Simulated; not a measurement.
**Hf2Cu: a line through a two-coordinate scan**

Aim: follow the energy of Hf2Cu (I4/mmm, No. 139; 3 atoms in the cell) along one coordinate, lattice constant a (and b), with the other held at lattice constant c = 12.53 Å.

Computed with an electronic-structure code (DFT PBE, scalar-relativistic, plane waves, PAW, unless a step's input says otherwise).

## (1) Starting point

The structure is tetragonal, space group I4/mmm (No. 139). The conventional cell has a = 3.181 Å, b = 3.181 Å, c = 11.187 Å, α = 90.00°, β = 90.00°, γ = 90.00°. Hf (site symmetry 4mm) is surrounded by 4 Cu at 2.85 Å and 8 Hf at 3.07 to 3.18 Å. Cu (site symmetry 4/mmm) is surrounded by 8 Hf at 2.85 Å and 4 Cu at 3.18 Å.

As a file:

```cif
data_structure
_symmetry_space_group_name_H-M 'P 1'
_symmetry_Int_Tables_number 1
_cell_length_a 6.0290
_cell_length_b 6.0290
_cell_length_c 6.0290
_cell_angle_alpha 149.405
_cell_angle_beta 149.405
_cell_angle_gamma 43.816
_cell_volume 56.61
loop_
_atom_site_label
_atom_site_type_symbol
_atom_site_fract_x
_atom_site_fract_y
_atom_site_fract_z
_atom_site_occupancy
Hf1 Hf 0.34359 0.34359 0.00000 1
Hf2 Hf 0.65641 0.65641 0.00000 1
Cu1 Cu 0.00000 0.00000 0.00000 1
```

It is the result of an earlier relaxation at this level (volume 18.87 Å³/atom; gap on the mesh: none (metal)).

## (2) What is varied

The energy is mapped over the lattice constants a and c of the conventional cell.

The axes are (1) lattice constant a (and b): 5 values from 2.959 to 3.404 Å; (2) lattice constant c: 5 values from 9.84 to 12.53 Å.

Nothing else is relaxed (fractional coordinates fixed). Energies count from the relaxed crystal. Points are written as (first, second).

## (3) Point (2.959 Å, 12.53 Å)

File input.yaml:

```yaml
crystal:
  lattice:
    - [-1.4793, 1.4793, 6.26485]
    - [1.4793, -1.4793, 6.26485]
    - [1.4793, 1.4793, -6.26485]
  atoms:
    - { symbol: Hf, position: [0.3435891437, 0.3435891437, 0.0] }
    - { symbol: Hf, position: [0.6564108563, 0.6564108563, 0.0] }
    - { symbol: Cu, position: [0.0, 0.0, 0.0] }
basis:
  ecutwfc: 520.0
kpoints:
  mp_grid: { grid: [18, 18, 18] }
hamiltonian:
  xc: pbe
scf:
  occupations: { method: cold, width: 0.2 }
output:
  forces: true
  stress: true
  eigenvalues: true
```

The run is started by

```
$ dft run input.yaml --threads 2 --pin off --max-ram 4096MiB --backend cpu --events-out ev --progress --plain --runs-dir out
```

The program printed, shortened:

```text
Warning: RAYON_NUM_THREADS=2 ignored (pool sized by the plan → 2); use --threads N
[...]
Pseudopotentials: kind: paw
Pseudopotential: Hf, paw, valence charge 26, recommended cutoff 420 eV (normal), Hf.paw
Pseudopotential: Cu, paw, valence charge 19, recommended cutoff 420 eV (normal), Cu.paw
Functional definition: PBE
[...]
Crystal: 3 atoms, lattice volume = 54.838 Å³
Basis set: ecut = 520 eV, 1491 PW (Γ), FFT grids on a1+a3, a2+a3, a3, exchange–correlation on 48×48×100 points (8 copies of the dense FFT grid, shifted against one another)
Bands: 43, of which v1, the nominal top of the filled ones, is band 36 counted from 1 (35 counted from 0)
Symmetry: 16 space group operations
Space group: I4/mmm (ITA 139), of the structure as read, at distance tolerance 3.8e-5 Å
k-points: 480 of 5832
[...]
SCF iter   1: F=—  HF=-38068.061926 eV  |F-HF|=—  |Δ(HF+E_count)|=         —  Δρ=7.44e-3  dr2=7.14e-2  ethr=1.77e-3  ⟨swp⟩=4.2  Hψ=61793  notcnv=0
[...]
SCF iter   8: F=-38068.054480 eV  HF=-38068.054480 eV  |F-HF|=4.95e-8  |Δ(HF+E_count)|=   2.05e-7  S|Δr|=    0.00e0  Δρ=1.07e-5  dr2=9.73e-8  ethr=1.41e-10  ⟨swp⟩=7.7  Hψ=95436  notcnv=0
[...]
SCF converged after 8 iterations
Stability not checked: this state was not tested for a lower state beside it, because cold or Methfessel-Paxton smearing, or corrected tetrahedra, fill the levels in a way that the test cannot read (fill_not_monotonic; see scf.lower_state_search)
Free energy (F): -38068.054480 eV
[...]
E sigma→0 (E₀):  -38068.056858 eV
Entropy (-TS):   0.007133 eV (2.378 meV/atom)
Fermi energy:    19.733533 eV
[...]
--- Forces (eV/Å), atoms counted from 1 ---
  atom   1  Hf     0.00000000     0.00000000    -0.25431615
  atom   2  Hf    -0.00000000     0.00000000     0.25431615
  atom   3  Cu     0.00000000     0.00000000     0.00000000
[...]
--- Stress (GPa, compression-positive) ---
        8.111775       0.000000       0.000000
        0.000000       8.111775       0.000000
        0.000000       0.000000      -5.404388
  P = ⅓ Tr σ = 3.6064 GPa (36.064 kbar)
--- Band table (eV; the first three rows and the last of 480) ---
[...]
```

It took 32 s on 2 threads of Arm Neoverse V2, shared host; peak memory 1.1 GiB.

That is 111 meV/atom from the zero.

## (4) Grid point (3.070 Å, 12.53 Å)

input.yaml, as its differences from that of step 3:

```diff
@@ -2,5 +2,5 @@
   lattice:
-    - [-1.4793, 1.4793, 6.26485]
-    - [1.4793, -1.4793, 6.26485]
-    - [1.4793, 1.4793, -6.26485]
+    - [-1.535, 1.535, 6.26485]
+    - [1.535, -1.535, 6.26485]
+    - [1.535, 1.535, -6.26485]
   atoms:
```

The run is started by

```
$ dft run input.yaml --threads 2 --pin off --max-ram 4096MiB --backend cpu --events-out ev --progress --plain --runs-dir out
```

The program printed, shortened:

```text
Warning: RAYON_NUM_THREADS=2 ignored (pool sized by the plan → 2); use --threads N
[...]
[... 4 set-up lines as earlier in the session ...]
[...]
Crystal: 3 atoms, lattice volume = 59.046 Å³
Basis set: ecut = 520 eV, 1607 PW (Γ), FFT grids on a1+a3, a2+a3, a3, exchange–correlation on 48×48×100 points (8 copies of the dense FFT grid, shifted against one another)
Bands: 43, of which v1, the nominal top of the filled ones, is band 36 counted from 1 (35 counted from 0)
[... 1 set-up line as earlier in the session ...]
Space group: I4/mmm (ITA 139), of the structure as read, at distance tolerance 3.9e-5 Å
k-points: 480 of 5832
[...]
SCF converged after 8 iterations
Stability not checked: this state was not tested for a lower state beside it, because cold or Methfessel-Paxton smearing, or corrected tetrahedra, fill the levels in a way that the test cannot read (fill_not_monotonic; see scf.lower_state_search)
Free energy (F): -38068.144974 eV
[...]
E sigma→0 (E₀):  -38068.145865 eV
Entropy (-TS):   0.002671 eV (0.890 meV/atom)
Fermi energy:    18.212071 eV
[...]
--- Forces (eV/Å), atoms counted from 1 ---
  atom   1  Hf    -0.00000000     0.00000000    -0.35371931
  atom   2  Hf    -0.00000000     0.00000000     0.35371931
  atom   3  Cu     0.00000000     0.00000000     0.00000000
[...]
--- Stress (GPa, compression-positive) ---
       -0.871564       0.000000       0.000000
        0.000000      -0.871564      -0.000000
        0.000000      -0.000000     -11.823973
  P = ⅓ Tr σ = -4.5224 GPa (-45.224 kbar)
--- Band table (eV; the first three rows and the last of 480) ---
[...]
```

Wall time 33 s (2 threads of Arm Neoverse V2, shared host); peak memory 1.2 GiB.

That is 81 meV/atom from the zero.

## (5) Point (3.181 Å, 12.53 Å)

input.yaml, as its differences from that of step 4:

```diff
@@ -2,5 +2,5 @@
   lattice:
-    - [-1.535, 1.535, 6.26485]
-    - [1.535, -1.535, 6.26485]
-    - [1.535, 1.535, -6.26485]
+    - [-1.5906625286, 1.5906625286, 6.26485]
+    - [1.5906625286, -1.5906625286, 6.26485]
+    - [1.5906625286, 1.5906625286, -6.26485]
   atoms:
```

The run is started by

```
$ dft run input.yaml --threads 2 --pin off --max-ram 4096MiB --backend cpu --events-out ev --progress --plain --runs-dir out
```

The program printed, shortened:

```text
Warning: RAYON_NUM_THREADS=2 ignored (pool sized by the plan → 2); use --threads N
[...]
[... 4 set-up lines as earlier in the session ...]
[...]
Crystal: 3 atoms, lattice volume = 63.405 Å³
Basis set: ecut = 520 eV, 1671 PW (Γ), FFT grids on a1+a3, a2+a3, a3, exchange–correlation on 48×48×100 points (8 copies of the dense FFT grid, shifted against one another)
Bands: 43, of which v1, the nominal top of the filled ones, is band 36 counted from 1 (35 counted from 0)
[... 1 set-up line as earlier in the session ...]
Space group: I4/mmm (ITA 139), of the structure as read, at distance tolerance 4.0e-5 Å
k-points: 480 of 5832
[...]
SCF converged after 9 iterations
Stability not checked: this state was not tested for a lower state beside it, because cold or Methfessel-Paxton smearing, or corrected tetrahedra, fill the levels in a way that the test cannot read (fill_not_monotonic; see scf.lower_state_search)
Free energy (F): -38068.018764 eV
[...]
E sigma→0 (E₀):  -38068.020213 eV
Entropy (-TS):   0.004346 eV (1.449 meV/atom)
Fermi energy:    16.810752 eV
[...]
--- Forces (eV/Å), atoms counted from 1 ---
  atom   1  Hf    -0.00000000     0.00000000    -0.42664385
  atom   2  Hf     0.00000000     0.00000000     0.42664385
  atom   3  Cu     0.00000000     0.00000000     0.00000000
[...]
--- Stress (GPa, compression-positive) ---
       -8.082087       0.000000       0.000000
        0.000000      -8.082087      -0.000000
        0.000000       0.000000     -15.903504
  P = ⅓ Tr σ = -10.6892 GPa (-106.892 kbar)
--- Band table (eV; the first three rows and the last of 480) ---
[...]
```

Run time: 38 s. Hardware: 2 threads of Arm Neoverse V2, shared host; peak memory 1.3 GiB.

That is 123 meV/atom from the zero.

## (6) Grid point (3.293 Å, 12.53 Å)

input.yaml, as its differences from that of step 5:

```diff
@@ -2,5 +2,5 @@
   lattice:
-    - [-1.5906625286, 1.5906625286, 6.26485]
-    - [1.5906625286, -1.5906625286, 6.26485]
-    - [1.5906625286, 1.5906625286, -6.26485]
+    - [-1.64635, 1.64635, 6.26485]
+    - [1.64635, -1.64635, 6.26485]
+    - [1.64635, 1.64635, -6.26485]
   atoms:
```

The run is started by

```
$ dft run input.yaml --threads 2 --pin off --max-ram 4096MiB --backend cpu --events-out ev --progress --plain --runs-dir out
```

The program printed, shortened:

```text
Warning: RAYON_NUM_THREADS=2 ignored (pool sized by the plan → 2); use --threads N
[...]
[... 4 set-up lines as earlier in the session ...]
[...]
Crystal: 3 atoms, lattice volume = 67.923 Å³
Basis set: ecut = 520 eV, 1827 PW (Γ), FFT grids on a1+a3, a2+a3, a3, exchange–correlation on 50×50×100 points (8 copies of the dense FFT grid, shifted against one another)
Bands: 43, of which v1, the nominal top of the filled ones, is band 36 counted from 1 (35 counted from 0)
[... 1 set-up line as earlier in the session ...]
Space group: I4/mmm (ITA 139), of the structure as read, at distance tolerance 4.1e-5 Å
k-points: 480 of 5832
[...]
SCF converged after 9 iterations
Stability not checked: this state was not tested for a lower state beside it, because cold or Methfessel-Paxton smearing, or corrected tetrahedra, fill the levels in a way that the test cannot read (fill_not_monotonic; see scf.lower_state_search)
Free energy (F): -38067.707842 eV
[...]
E sigma→0 (E₀):  -38067.711464 eV
Entropy (-TS):   0.010867 eV (3.622 meV/atom)
Fermi energy:    15.510639 eV
[...]
--- Forces (eV/Å), atoms counted from 1 ---
  atom   1  Hf     0.00000000    -0.00000000    -0.49746643
  atom   2  Hf     0.00000000     0.00000000     0.49746643
  atom   3  Cu     0.00000000     0.00000000     0.00000000
[...]
--- Stress (GPa, compression-positive) ---
      -13.672657      -0.000000       0.000000
       -0.000000     -13.672657       0.000000
       -0.000000       0.000000     -18.269055
  P = ⅓ Tr σ = -15.2048 GPa (-152.048 kbar)
--- Band table (eV; the first three rows and the last of 480) ---
[...]
```

It took 36 s on 2 threads of Arm Neoverse V2, shared host; peak memory 1.3 GiB.

On the map this point reads 226 meV/atom.

## (7) Point (3.404 Å, 12.53 Å)

input.yaml, as its differences from that of step 6:

```diff
@@ -2,5 +2,5 @@
   lattice:
-    - [-1.64635, 1.64635, 6.26485]
-    - [1.64635, -1.64635, 6.26485]
-    - [1.64635, 1.64635, -6.26485]
+    - [-1.702, 1.702, 6.26485]
+    - [1.702, -1.702, 6.26485]
+    - [1.702, 1.702, -6.26485]
   atoms:
```

The run is started by

```
$ dft run input.yaml --threads 2 --pin off --max-ram 4096MiB --backend cpu --events-out ev --progress --plain --runs-dir out
```

The program printed, shortened:

```text
Warning: RAYON_NUM_THREADS=2 ignored (pool sized by the plan → 2); use --threads N
[...]
[... 4 set-up lines as earlier in the session ...]
[...]
Crystal: 3 atoms, lattice volume = 72.592 Å³
Basis set: ecut = 520 eV, 1963 PW (Γ), FFT grids on a1+a3, a2+a3, a3, exchange–correlation on 54×54×100 points (8 copies of the dense FFT grid, shifted against one another)
Bands: 43, of which v1, the nominal top of the filled ones, is band 36 counted from 1 (35 counted from 0)
[... 1 set-up line as earlier in the session ...]
Space group: I4/mmm (ITA 139), of the structure as read, at distance tolerance 4.2e-5 Å
k-points: 480 of 5832
[...]
SCF converged after 8 iterations
Stability not checked: this state was not tested for a lower state beside it, because cold or Methfessel-Paxton smearing, or corrected tetrahedra, fill the levels in a way that the test cannot read (fill_not_monotonic; see scf.lower_state_search)
Free energy (F): -38067.247222 eV
[...]
E sigma→0 (E₀):  -38067.252384 eV
Entropy (-TS):   0.015486 eV (5.162 meV/atom)
Fermi energy:    14.328118 eV
[...]
--- Forces (eV/Å), atoms counted from 1 ---
  atom   1  Hf     0.00000000     0.00000000    -0.55885642
  atom   2  Hf     0.00000000     0.00000000     0.55885642
  atom   3  Cu     0.00000000     0.00000000     0.00000000
[...]
--- Stress (GPa, compression-positive) ---
      -17.658310       0.000000       0.000000
        0.000000     -17.658310       0.000000
        0.000000      -0.000000     -19.558759
  P = ⅓ Tr σ = -18.2918 GPa (-182.918 kbar)
--- Band table (eV; the first three rows and the last of 480) ---
[...]
```

Wall time 42 s (2 threads of Arm Neoverse V2, shared host); peak memory 1.4 GiB.

On the map this point reads 380 meV/atom.

## (8) The line in numbers

```
lattice constant a (and b) (Å)  step  energy (meV/atom)  slope (meV/atom per Å)  pressure (GPa)  largest force on an atom (eV/Å)
                         2.959     3                111                    −626             3.6                             0.25
                         3.070     4                 81                      70            −4.5                             0.35
                         3.181     5                123                     670           −10.7                             0.43
                         3.293     6                226                    1174           −15.2                             0.50
                         3.404     7                380                    1567           −18.3                             0.56
```

Energies count from the relaxed crystal. Slopes come from the forces and the stress, not from differences of energies.

**Reading.** The lowest point of the line is at 3.070 Å, 81 meV/atom from the zero. Energies and slopes round the minimum, fitted together, put the minimum at 3.0583 Å, with a curvature of about 5900 meV/atom per Å². The highest point, at 3.404 Å, lies 299 meV/atom above the lowest. This is one cut through a surface in two coordinates; the map's lowest point lies off it. With the other coordinates free, the energies away from the reference would be the same or lower. Spin-orbit coupling is left out, which matters for the bands of Hf.
